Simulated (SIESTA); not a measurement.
The system is FeB2.

```
Fe B
1.0
     3.04500    0.00000    0.00000
    -1.52250    2.63705    0.00000
     0.00000    0.00000    3.03500
Fe B
1 2
Direct
  0.00000 0.00000 0.00000
  0.66667 0.33333 0.50000
  0.33333 0.66667 0.50000
```

| Quantity | Value |
| --- | --- |
| Program | SIESTA 5.4.2 |
| Task | single point |
| Functional | PBE |
| Potentials or basis | PseudoDojo 0.4 standard (PBE files) |
| Basis | DZP (energy shift 0.003 Ry; two zetas on semicore shells) |
| Grid cutoff | 800 Ry |
| Energy shift | 0.003 Ry |
| k mesh | 10 × 10 × 9 |
| Occupations | fermi-dirac, width 0.05 eV |
| Spin | collinear spin, ferromagnetic start |
| Starting moments | [3.0, 0.0, 0.0] μB |

On this cell: pressure -7.2 GPa; largest force under 0.003 eV/Å; net moment 2.54 μB per cell; site moments Fe +2.45; B +0.05 μB; band gap on the k mesh none (metal or under the smearing width).

The same run follows on a disturbed copy (atoms moved at random, drawn with an rms of 0.05 Å):

```
CELL_PARAMETERS angstrom
3.04500 0.00000 0.00000
-1.52250 2.63705 0.00000
0.00000 0.00000 3.03500
ATOMIC_POSITIONS crystal
Fe 0.01085 0.00803 0.99645
B 0.64989 0.32396 0.50258
B 0.33551 0.68032 0.50814
```

Problem. What changes?

Solution. The energy (extrapolated to zero smearing) moves by +10.8 meV/atom; pressure -6.7 GPa; largest force 0.798 eV/Å; net moment 2.50 μB per cell; site moments Fe +2.43; B +0.04 μB; band gap on the k mesh none (metal or under the smearing width).

Forces in eV/Å, atoms in the order of the input:
```
Fe  -0.219 -0.066  0.221
B    0.268  0.752 -0.027
B   -0.049 -0.686 -0.194
```

Stress tensor (GPa, compression positive):
```
-10.69  -0.21  -0.28
 -0.21  -6.27  -0.07
 -0.28  -0.07  -3.09
```

Caveats: short orbitals over semicore shells can move pressures by several GPa; the basis of atomic orbitals isn't converged, which shifts pressures, moduli and gaps; a cell with one magnetic atom can't hold antiferromagnetic order, which such compounds often take.

Of two timed runs behind this (PBE single point; inputs of 3 atoms), the shorter took 5.8 min of wall time and the longer 6 min, on one thread of Arm Neoverse V2. Launch command: `siesta FeB2.fdf > FeB2.out 2>&1`. The hosts were shared with other jobs.
